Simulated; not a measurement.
# C₃H₉AlSe₃: one molecule under many settings

Aim: run C₃H₉AlSe₃ under a spread of inputs, and see what each costs and gives.

The runs use an electronic-structure code, Gaussian basis; the settings change from run to run.

**1. The relaxed structure**

The structure was relaxed beforehand with PBE0-D4 in a triple-zeta def2 set.

SMILES `C[Se][Al]([Se]C)[Se]C`, 16 atoms, charge 0, spin multiplicity 1.

Atoms are counted from 1 here; the program's logs count them from 0.

Bond lengths: C1–Se2 1.966 Å, C1–H8 1.087 Å, C1–H9 1.087 Å, C1–H10 1.088 Å, Se2–Al3 2.309 Å, Al3–Se4 2.309 Å, Al3–Se6 2.309 Å, Se4–C5 1.966 Å, C5–H11 1.087 Å, C5–H12 1.088 Å, C5–H13 1.087 Å, Se6–C7 1.966 Å, C7–H14 1.087 Å, C7–H15 1.088 Å, C7–H16 1.087 Å. Angles: Se2–C1–H8 110.4°, Se2–C1–H9 110.3°, Se2–C1–H10 106.1°, H8–C1–H9 110.6°, H8–C1–H10 109.7°, H9–C1–H10 109.7°, C1–Se2–Al3 97.6°, Se2–Al3–Se4 120.0°, Se2–Al3–Se6 120.0°, Se4–Al3–Se6 120.0°, Al3–Se4–C5 97.6°, Se4–C5–H11 110.4°, Se4–C5–H12 106.1°, Se4–C5–H13 110.3°, H11–C5–H12 109.7°, H11–C5–H13 110.6°, H12–C5–H13 109.7°, Al3–Se6–C7 97.6° and more.

**2. CAM-B3LYP/x2c-TZVPPall**

Options: charge +1, multiplicity 2, restricted open-shell orbitals, D3(BJ) dispersion, the search for lower states set to full.

Input file in.yaml:

```yaml
crystal:
  periodic: [false, false, false]
  atoms:
    - {symbol: C, position_ang: [2.108505, -0.181617, 2.435412]}
    - {symbol: Se, position_ang: [0.368907, 0.695730, 2.172343]}
    - {symbol: Al, position_ang: [0.000178, 0.000836, 0.001746]}
    - {symbol: Se, position_ang: [1.559170, -1.325179, -1.066787]}
    - {symbol: C, position_ang: [0.613908, -1.508843, -2.780765]}
    - {symbol: Se, position_ang: [-1.928098, 0.631376, -1.100359]}
    - {symbol: C, position_ang: [-2.727372, 1.685263, 0.354088]}
    - {symbol: H, position_ang: [2.009312, -1.258925, 2.326350]}
    - {symbol: H, position_ang: [2.838822, 0.208010, 1.730312]}
    - {symbol: H, position_ang: [2.416575, 0.056919, 3.451505]}
    - {symbol: H, position_ang: [-0.348297, -1.993004, -2.632163]}
    - {symbol: H, position_ang: [1.245581, -2.134113, -3.408681]}
    - {symbol: H, position_ang: [0.483564, -0.535144, -3.246866]}
    - {symbol: H, position_ang: [-2.085403, 2.524897, 0.609454]}
    - {symbol: H, position_ang: [-3.678083, 2.053290, -0.026633]}
    - {symbol: H, position_ang: [-2.900170, 1.057907, 1.225246]}
basis:
  gaussian: {orbitals: x2c-TZVPPall}
total_charge: 1
magnetization: {spin_polarized: false, initial_magnetization: 1}
hamiltonian: {xc: {name: CAM-B3LYP}, dispersion: d3bj}
scf: {lower_state_search: full}
```

On the command line:

```bash
$ dft run in.yaml --threads 4 --pin off --events-out ev --progress --plain --max-ram 66560MiB --backend cuda --devices 0, --max-vram 37GiB
```

Log:

```text
Functional definition: CAM-B3LYP
  name "CAM-B3LYP"
  cite "Yanai, Tew & Handy, Chem. Phys. Lett. 393, 51 (2004) doi:10.1016/j.cplett.2004.06.011"
  cite "Iikura, Tsuneda, Yanai & Hirao, J. Chem. Phys. 115, 3540 (2001) doi:10.1063/1.1383587"
  cite "Becke, Phys. Rev. A 38, 3098 (1988) doi:10.1103/PhysRevA.38.3098"
  cite "Lee, Yang & Parr, Phys. Rev. B 37, 785 (1988) doi:10.1103/PhysRevB.37.785"
  cite "Vosko, Wilk & Nusair, Can. J. Phys. 58, 1200 (1980) doi:10.1139/p80-159"
  parameter alpha = 0.19
  parameter beta = 0.46
  parameter omega = 0.33/bohr
  parameter ac = 0.81
  # Exact exchange under (alpha + beta erf(omega r))/r, Becke's under what is left of 1/r.
  exchange = (1 - alpha - beta)*b88_x + beta*b88_x_sr(omega) + alpha*exact_x + beta*exact_x_lr(omega)
  correlation = (1 - ac)*vwn5_c + ac*lyp_c
2590 factors; their error is unknown
561 factors; integrals over basis functions are off by at most 8.3e-6 eV
mean field evaluation 1: about -208223.9266 eV, gradient 7.3e1 eV
mean field evaluation 2: about -208219.3205 eV, gradient 7.7e1 eV
mean field evaluation 4: about -208234.2003 eV, gradient 1.9e1 eV
mean field evaluation 8: about -208235.6040 eV, gradient 4.1e0 eV
mean field evaluation 16: about -208235.6720 eV, gradient 4.6e-1 eV
mean field evaluation 32: about -208236.3068 eV, gradient 5.9e-4 eV
mean field evaluation 64: about -208236.3068 eV, gradient 8.5e-3 eV
mean field evaluation 96: about -208235.6787 eV, gradient 4.8e0 eV
mean field evaluation 128: about -208108.9666 eV, gradient 5.6e1 eV
mean field evaluation 160: about -208236.3053 eV, gradient 3.5e-2 eV
mean field evaluation 192: about -208235.6759 eV, gradient 2.0e-1 eV
mean field evaluation 224: about -208234.0770 eV, gradient 2.0e1 eV
mean field -208236.30679115 eV, -7652.5431269365 hartree, gradient 2.6e-6 eV, S^2 0.750000; 18 other end points of the search recorded, 0 dependent functions left out
reference -208236.30695529 eV, -7652.5431329687 hartree; 71, 70 occupied and 334, 335 virtual orbitals, 2590 factors
Total energy: -208236.81488332 eV, -7652.5617989795 hartree
Relativity: scalar
```

Wall time 32 s (1 × H100 (card shared with other runs) with 4 threads of AMD EPYC 7R13, shared host).

**3. B97/def2-TZVPD**

This run has the search for lower states set to light.

in.yaml, as its differences from that of step 2:

```diff
@@ -20,6 +20,5 @@
 basis:
-  gaussian: {orbitals: x2c-TZVPPall}
-total_charge: 1
-magnetization: {spin_polarized: false, initial_magnetization: 1}
-hamiltonian: {xc: {name: CAM-B3LYP}, dispersion: d3bj}
-scf: {lower_state_search: full}
+  gaussian: {orbitals: def2-TZVPD}
+hamiltonian: {xc: {name: B97}}
+scf: {lower_state_search: light}
+output: {forces: true}
```

Same command.

Log:

```text
Functional definition: B97
  name "B97"
  cite "Becke, J. Chem. Phys. 107, 8554 (1997) doi:10.1063/1.475007"
  parameter cx = 0.1943
  parameter cx0 = 0.8094
  parameter cx1 = 0.5073
  parameter cx2 = 0.7481
  parameter css0 = 0.1737
  parameter css1 = 2.3487
  parameter css2 = -2.4868
  parameter cos0 = 0.9454
  parameter cos1 = 0.7471
  parameter cos2 = -4.5961
  exchange = spin_sum(e_x_unif_s*poly(b97_u_x, cx0, cx1, cx2)) + cx*exact_x
  correlation = spin_sum(e_c_pw_same_spin*poly(b97_u_same, css0, css1, css2))
      + integral(e_c_pw_opposite_spin*poly(b97_u_opposite, cos0, cos1, cos2))
2586 factors; their error is unknown
mean field evaluation 1: about -205883.4317 eV, gradient 7.7e1 eV
mean field evaluation 2: about -205872.0968 eV, gradient 9.5e1 eV
mean field evaluation 4: about -205896.8577 eV, gradient 5.0e0 eV
mean field evaluation 8: about -205896.9354 eV, gradient 4.0e-1 eV
mean field evaluation 16: about -205897.5626 eV, gradient 3.3e-4 eV
mean field -205897.56260164 eV, -7566.5958632299 hartree, gradient 1.3e-5 eV, S^2 0.000000; 0 other end points of the search recorded, 0 dependent functions left out
the calculation of the forces begins
reference -205897.56265005 eV, -7566.5958650088 hartree; 71, 71 occupied and 335, 335 virtual orbitals, 2586 factors
Total energy: -205897.56265005 eV, -7566.5958650088 hartree
Atom 0 at     2.108505    -0.181617     2.435412 Å, force     0.223947    -0.098227     0.067280 eV/Å
Atom 1 at     0.368907     0.695730     2.172343 Å, force    -0.209462     0.171698     0.127889 eV/Å
Atom 2 at     0.000178     0.000836     0.001746 Å, force     0.000722     0.000686    -0.000346 eV/Å
Atom 3 at     1.559170    -1.325179    -1.066787 Å, force     0.246003    -0.074645     0.154149 eV/Å
Atom 4 at     0.613908    -1.508843    -2.780765 Å, force    -0.093443    -0.044228    -0.232508 eV/Å
Atom 5 at    -1.928098     0.631376    -1.100359 Å, force    -0.036208    -0.096837    -0.281535 eV/Å
Atom 6 at    -2.727372     1.685263     0.354088 Å, force    -0.131003     0.142475     0.165520 eV/Å
Atom 7 at     2.009312    -1.258925     2.326350 Å, force     0.010338    -0.043195     0.008411 eV/Å
Atom 8 at     2.838822     0.208010     1.730312 Å, force     0.041016     0.011370    -0.014101 eV/Å
Atom 9 at     2.416575     0.056919     3.451505 Å, force     0.024986     0.003662     0.043620 eV/Å
Atom 10 at    -0.348297    -1.993004    -2.632163 Å, force    -0.035020    -0.025845    -0.011829 eV/Å
Atom 11 at     1.245581    -2.134113    -3.408681 Å, force     0.019300    -0.026960    -0.038045 eV/Å
Atom 12 at     0.483564    -0.535144    -3.246866 Å, force    -0.004192     0.028614    -0.034544 eV/Å
Atom 13 at    -2.085403     2.524897     0.609454 Å, force     0.009229     0.041689     0.014474 eV/Å
Atom 14 at    -3.678083     2.053290    -0.026633 Å, force    -0.044735     0.022809    -0.005641 eV/Å
Atom 15 at    -2.900170     1.057907     1.225246 Å, force    -0.021478    -0.013064     0.037206 eV/Å
Dipole moment:    -0.000537    -0.000859     0.000505 e Å
```

It took 8 s on 1 × H100 (card shared with other runs) with 4 threads of AMD EPYC 7R13, shared host; peak host memory 1.2 GiB.

Largest force 0.300 eV/Å, dipole 0.01 D.

**4. SVWN5/def2-SVPD**

Options: charge -1, multiplicity 2, density fitting with def2-universal-jkfit, a grid of angular degree 47, a point charge of -1.00 e beside it, relativity set to scalar, the search for lower states set to full.

in.yaml, as its differences from that of step 3:

```diff
@@ -20,5 +20,7 @@
 basis:
-  gaussian: {orbitals: def2-TZVPD}
-hamiltonian: {xc: {name: B97}}
-scf: {lower_state_search: light}
+  gaussian: {orbitals: def2-SVPD, fitting: {mean_field: def2-universal-jkfit}, final_grid: {core_spheres: 20, valence_spheres: 16, degree: 47}, point_charges: [{charge: -1.00, position_ang: [7.026, -0.641, 0.296]}]}
+total_charge: -1
+magnetization: {spin_polarized: true, initial_magnetization: 1}
+hamiltonian: {xc: {name: SVWN5}, pseudopotentials: {relativity: scalar}}
+scf: {lower_state_search: full}
 output: {forces: true}
```

Same command.

Log:

```text
Functional definition: SVWN5
  name "SVWN5"
  cite "Dirac, Proc. Camb. Phil. Soc. 26, 376 (1930) doi:10.1017/S0305004100016108"
  cite "Slater, Phys. Rev. 81, 385 (1951) doi:10.1103/PhysRev.81.385"
  cite "Vosko, Wilk & Nusair, Can. J. Phys. 58, 1200 (1980) doi:10.1139/p80-159"
  exchange = slater_x
  correlation = vwn5_c
1313 factors; integrals over basis functions are off by at most 2.4e-1 eV
mean field evaluation 1: about -207326.0492 eV, gradient 5.6e1 eV
mean field evaluation 2: about -207326.0458 eV, gradient 5.6e1 eV
mean field evaluation 4: about -207338.6935 eV, gradient 2.1e1 eV
mean field evaluation 8: about -207342.2269 eV, gradient 9.5e-1 eV
mean field evaluation 16: about -207342.2349 eV, gradient 4.0e-3 eV
mean field evaluation 32: about -207340.7583 eV, gradient 2.4e0 eV
mean field evaluation 64: about -207322.5296 eV, gradient 5.3e1 eV
mean field evaluation 96: about -207341.4667 eV, gradient 2.1e0 eV
mean field -207342.23487275 eV, -7619.6865899589 hartree, gradient 9.2e-6 eV, S^2 0.750605; 14 other end points of the search recorded, 0 dependent functions left out
the calculation of the forces begins
reference -207342.23493033 eV, -7619.6865920751 hartree; 72, 71 occupied and 207, 208 virtual orbitals, 1313 factors
Total energy: -207342.23493033 eV, -7619.6865920751 hartree
Relativity: scalar
Atom 0 at     2.108505    -0.181617     2.435412 Å, force    -0.468834     0.310854    -0.002462 eV/Å
Atom 1 at     0.368907     0.695730     2.172343 Å, force     0.007030     0.102397     0.357642 eV/Å
Atom 2 at     0.000178     0.000836     0.001746 Å, force    -0.145257     0.084130     0.113070 eV/Å
Atom 3 at     1.559170    -1.325179    -1.066787 Å, force     0.246908    -0.199260    -0.167728 eV/Å
Atom 4 at     0.613908    -1.508843    -2.780765 Å, force     0.312754     0.077148     0.698237 eV/Å
Atom 5 at    -1.928098     0.631376    -1.100359 Å, force    -0.546977     0.109323    -0.472046 eV/Å
Atom 6 at    -2.727372     1.685263     0.354088 Å, force     0.355165    -0.413414    -0.535313 eV/Å
Atom 7 at     2.009312    -1.258925     2.326350 Å, force    -0.055551    -0.637545    -0.089853 eV/Å
Atom 8 at     2.838822     0.208010     1.730312 Å, force     0.468780     0.193155    -0.412588 eV/Å
Atom 9 at     2.416575     0.056919     3.451505 Å, force     0.229352     0.093585     0.513590 eV/Å
Atom 10 at    -0.348297    -1.993004    -2.632163 Å, force    -0.649671    -0.288098     0.079364 eV/Å
Atom 11 at     1.245581    -2.134113    -3.408681 Å, force     0.346788    -0.328085    -0.336875 eV/Å
Atom 12 at     0.483564    -0.535144    -3.246866 Å, force    -0.107174     0.625185    -0.289844 eV/Å
Atom 13 at    -2.085403     2.524897     0.609454 Å, force     0.478431     0.546558     0.183292 eV/Å
Atom 14 at    -3.678083     2.053290    -0.026633 Å, force    -0.551481     0.188826    -0.280231 eV/Å
Atom 15 at    -2.900170     1.057907     1.225246 Å, force    -0.072484    -0.453706     0.608857 eV/Å
Dipole moment:     1.780927    -0.614637     0.104358 e Å
```

Run time: 11 s. Hardware: 1 × H100 (card shared with other runs) with 4 threads of AMD EPYC 7R13, shared host.

Largest force 0.769 eV/Å, ⟨S²⟩ 0.751.

**5. B2PLYP/aug-cc-pVTZ**

in.yaml, as its differences from that of step 4:

```diff
@@ -20,7 +20,4 @@
 basis:
-  gaussian: {orbitals: def2-SVPD, fitting: {mean_field: def2-universal-jkfit}, final_grid: {core_spheres: 20, valence_spheres: 16, degree: 47}, point_charges: [{charge: -1.00, position_ang: [7.026, -0.641, 0.296]}]}
-total_charge: -1
-magnetization: {spin_polarized: true, initial_magnetization: 1}
-hamiltonian: {xc: {name: SVWN5}, pseudopotentials: {relativity: scalar}}
-scf: {lower_state_search: full}
+  gaussian: {orbitals: aug-cc-pVTZ}
+hamiltonian: {xc: {name: B2PLYP}}
 output: {forces: true}
```

Same command.

Log:

```text
Functional definition: B2PLYP
  name "B2PLYP"
  cite "Grimme, J. Chem. Phys. 124, 034108 (2006) doi:10.1063/1.2148954"
  cite "Becke, Phys. Rev. A 38, 3098 (1988) doi:10.1103/PhysRevA.38.3098"
  cite "Lee, Yang & Parr, Phys. Rev. B 37, 785 (1988) doi:10.1103/PhysRevB.37.785"
  parameter a = 0.53
  parameter c = 0.27
  exchange = (1 - a)*b88_x + a*exact_x
  correlation = (1 - c)*lyp_c + c*(mp2_os + mp2_ss)
3311 factors; integrals over basis functions are off by at most 1.1e-3 eV
mean field evaluation 1: about -205854.5650 eV, gradient 5.9e1 eV
mean field evaluation 2: about -205854.7259 eV, gradient 5.9e1 eV
mean field evaluation 4: about -205862.6530 eV, gradient 4.7e0 eV
mean field evaluation 8: about -205862.7213 eV, gradient 5.4e-1 eV
mean field evaluation 16: about -205862.7223 eV, gradient 2.3e-4 eV
mean field -205862.72231553 eV, -7565.3155063307 hartree, gradient 5.6e-6 eV, S^2 0.000000; 0 other end points of the search recorded, 0 dependent functions left out
35 core orbitals not correlated: weight in the atoms' cores, before any rotation towards them, 1.000 or more for the frozen orbitals, at most 0.000 for the correlated occupied ones
reference -205862.72256970 eV, -7565.3155156713 hartree; 36, 36 occupied and 501, 501 virtual orbitals, 3311 factors
second order -43.34608059 eV of doubles, -0.00000000 eV of singles
the calculation of the forces begins
Total energy: -205874.42601146 eV, -7565.7456092231 hartree
Atom 0 at     2.108505    -0.181617     2.435412 Å, force     0.271397    -0.123910     0.070040 eV/Å
Atom 1 at     0.368907     0.695730     2.172343 Å, force    -0.152175     0.122853     0.089046 eV/Å
Atom 2 at     0.000178     0.000836     0.001746 Å, force     0.000581     0.000594    -0.000414 eV/Å
Atom 3 at     1.559170    -1.325179    -1.066787 Å, force     0.175143    -0.051828     0.113541 eV/Å
Atom 4 at     0.613908    -1.508843    -2.780765 Å, force    -0.122766    -0.046560    -0.277824 eV/Å
Atom 5 at    -1.928098     0.631376    -1.100359 Å, force    -0.022789    -0.071402    -0.201607 eV/Å
Atom 6 at    -2.727372     1.685263     0.354088 Å, force    -0.149160     0.170318     0.207817 eV/Å
Atom 7 at     2.009312    -1.258925     2.326350 Å, force     0.015344     0.106461     0.012478 eV/Å
Atom 8 at     2.838822     0.208010     1.730312 Å, force    -0.068921    -0.042235     0.072808 eV/Å
Atom 9 at     2.416575     0.056919     3.451505 Å, force    -0.022430    -0.028112    -0.100646 eV/Å
Atom 10 at    -0.348297    -1.993004    -2.632163 Å, force     0.094996     0.048098    -0.020574 eV/Å
Atom 11 at     1.245581    -2.134113    -3.408681 Å, force    -0.067924     0.061865     0.054542 eV/Å
Atom 12 at     0.483564    -0.535144    -3.246866 Å, force     0.010610    -0.099596     0.041869 eV/Å
Atom 13 at    -2.085403     2.524897     0.609454 Å, force    -0.067925    -0.081775    -0.021766 eV/Å
Atom 14 at    -3.678083     2.053290    -0.026633 Å, force     0.091476    -0.031548     0.044967 eV/Å
Atom 15 at    -2.900170     1.057907     1.225246 Å, force     0.014542     0.066777    -0.084278 eV/Å
Dipole moment:    -0.000528    -0.000854     0.000509 e Å
```

Run time: 16 s. Hardware: 1 × H100 (card shared with other runs) with 4 threads of AMD EPYC 7R13, shared host; peak host memory 5.9 GiB.

Largest force 0.307 eV/Å, dipole 0.01 D.

**6. wPBEh/cc-pVTZ**

Set apart from the defaults: multiplicity 3.

in.yaml, as its differences from that of step 5:

```diff
@@ -20,4 +20,4 @@
 basis:
-  gaussian: {orbitals: aug-cc-pVTZ}
-hamiltonian: {xc: {name: B2PLYP}}
-output: {forces: true}
+  gaussian: {orbitals: cc-pVTZ}
+magnetization: {spin_polarized: true, initial_magnetization: 2}
+hamiltonian: {xc: {name: wPBEh}}
```

The command is unchanged.

Log:

```text
Functional definition: wPBEh
  name "wPBEh"
  cite "Heyd, Scuseria & Ernzerhof, J. Chem. Phys. 118, 8207 (2003) doi:10.1063/1.1564060"
  cite "Krukau, Vydrov, Izmaylov & Scuseria, J. Chem. Phys. 125, 224106 (2006) doi:10.1063/1.2404663"
  cite "Heyd & Scuseria, J. Chem. Phys. 120, 7274 (2004) doi:10.1063/1.1668634"
  cite "Ernzerhof & Perdew, J. Chem. Phys. 109, 3313 (1998) doi:10.1063/1.476928"
  cite "Perdew, Burke & Ernzerhof, Phys. Rev. Lett. 77, 3865 (1996) doi:10.1103/PhysRevLett.77.3865"
  parent pbe
  parameter a = 0.25
  parameter omega = 0.11/bohr
  exchange = wpbe_x - a*pbe_x_sr(omega) + a*exact_x_sr(omega)
  correlation = pbe_c
2601 factors; their error is unknown
166 factors; integrals over basis functions are off by at most 3.3e-7 eV
mean field evaluation 1: about -205860.8747 eV, gradient 5.7e1 eV
mean field evaluation 2: about -205838.5574 eV, gradient 7.9e1 eV
mean field evaluation 4: about -205868.7677 eV, gradient 2.8e1 eV
mean field evaluation 8: about -205875.4835 eV, gradient 9.7e0 eV
mean field evaluation 16: about -205876.3280 eV, gradient 1.4e-1 eV
mean field evaluation 32: about -205876.4413 eV, gradient 8.4e0 eV
mean field evaluation 64: about -205877.3796 eV, gradient 7.4e-1 eV
mean field evaluation 96: about -205876.1897 eV, gradient 3.8e-1 eV
mean field evaluation 128: about -205877.2297 eV, gradient 1.5e0 eV
mean field evaluation 160: about -205877.2742 eV, gradient 3.7e0 eV
mean field evaluation 192: about -205876.1873 eV, gradient 3.8e-1 eV
mean field -205877.38634696 eV, -7565.8543995462 hartree, gradient 5.3e-6 eV, S^2 2.007834; 16 other end points of the search recorded, 0 dependent functions left out
reference -205877.38639757 eV, -7565.8544014062 hartree; 72, 70 occupied and 307, 309 virtual orbitals, 2601 factors
Total energy: -205877.38639757 eV, -7565.8544014062 hartree
```

Run time: 50 s. Hardware: 1 × H100 (card shared with other runs) with 4 threads of AMD EPYC 7R13, shared host; peak host memory 1.2 GiB.

⟨S²⟩ 2.008.

**7. wPBEh/STO-3G**

in.yaml, as its differences from that of step 6:

```diff
@@ -20,4 +20,4 @@
 basis:
-  gaussian: {orbitals: cc-pVTZ}
-magnetization: {spin_polarized: true, initial_magnetization: 2}
+  gaussian: {orbitals: STO-3G}
 hamiltonian: {xc: {name: wPBEh}}
+output: {forces: true}
```

On the command line:

```bash
$ dft run in.yaml --threads 4 --pin off --events-out ev --progress --plain --max-ram 66560MiB --backend cpu
```

Log:

```text
Functional definition: wPBEh
  name "wPBEh"
  cite "Heyd, Scuseria & Ernzerhof, J. Chem. Phys. 118, 8207 (2003) doi:10.1063/1.1564060"
  cite "Krukau, Vydrov, Izmaylov & Scuseria, J. Chem. Phys. 125, 224106 (2006) doi:10.1063/1.2404663"
  cite "Heyd & Scuseria, J. Chem. Phys. 120, 7274 (2004) doi:10.1063/1.1668634"
  cite "Ernzerhof & Perdew, J. Chem. Phys. 109, 3313 (1998) doi:10.1063/1.476928"
  cite "Perdew, Burke & Ernzerhof, Phys. Rev. Lett. 77, 3865 (1996) doi:10.1103/PhysRevLett.77.3865"
  parent pbe
  parameter a = 0.25
  parameter omega = 0.11/bohr
  exchange = wpbe_x - a*pbe_x_sr(omega) + a*exact_x_sr(omega)
  correlation = pbe_c
980 factors; integrals over basis functions are off by at most 2.4e-5 eV
122 factors; integrals over basis functions are off by at most 1.9e-7 eV
mean field evaluation 1: about -203585.9231 eV, gradient 2.7e1 eV
mean field evaluation 2: about -203583.2163 eV, gradient 3.9e1 eV
mean field evaluation 4: about -203589.1434 eV, gradient 1.3e0 eV
mean field evaluation 8: about -203589.1158 eV, gradient 5.2e-3 eV
mean field -203589.11579833 eV, -7481.7620079296 hartree, gradient 6.8e-5 eV, S^2 0.000000; 0 other end points of the search recorded, 0 dependent functions left out
the calculation of the forces begins
reference -203589.11583472 eV, -7481.7620092670 hartree; 71, 71 occupied and 16, 16 virtual orbitals, 980 factors
Total energy: -203589.11583472 eV, -7481.7620092670 hartree
Atom 0 at     2.108505    -0.181617     2.435412 Å, force    -1.054885     0.589825    -0.018693 eV/Å
Atom 1 at     0.368907     0.695730     2.172343 Å, force     0.111378    -0.462711    -0.955433 eV/Å
Atom 2 at     0.000178     0.000836     0.001746 Å, force     0.000920     0.001353    -0.000381 eV/Å
Atom 3 at     1.559170    -1.325179    -1.066787 Å, force    -0.870893     0.579662     0.214735 eV/Å
Atom 4 at     0.613908    -1.508843    -2.780765 Å, force     0.689582     0.024925     0.991249 eV/Å
Atom 5 at    -1.928098     0.631376    -1.100359 Å, force     0.757571    -0.121037     0.742357 eV/Å
Atom 6 at    -2.727372     1.685263     0.354088 Å, force     0.366699    -0.612647    -0.973561 eV/Å
Atom 7 at     2.009312    -1.258925     2.326350 Å, force     0.147899    -0.398256    -0.027378 eV/Å
Atom 8 at     2.838822     0.208010     1.730312 Å, force     0.379845     0.009818    -0.192766 eV/Å
Atom 9 at     2.416575     0.056919     3.451505 Å, force     0.268426    -0.050645     0.246570 eV/Å
Atom 10 at    -0.348297    -1.993004    -2.632163 Å, force    -0.382837    -0.138949    -0.123910 eV/Å
Atom 11 at     1.245581    -2.134113    -3.408681 Å, force     0.024573    -0.153953    -0.333385 eV/Å
Atom 12 at     0.483564    -0.535144    -3.246866 Å, force    -0.151489     0.266773    -0.295733 eV/Å
Atom 13 at    -2.085403     2.524897     0.609454 Å, force     0.117040     0.336708     0.234022 eV/Å
Atom 14 at    -3.678083     2.053290    -0.026633 Å, force    -0.294918     0.201960     0.087653 eV/Å
Atom 15 at    -2.900170     1.057907     1.225246 Å, force    -0.108911    -0.072828     0.404652 eV/Å
Dipole moment:    -0.000481    -0.000895     0.000562 e Å
```

Run time: 2.3 s. Hardware: 4 threads of AMD EPYC 7R13, shared host.

Largest force 1.209 eV/Å, dipole 0.01 D.

(Continued in part 2 of 2.)
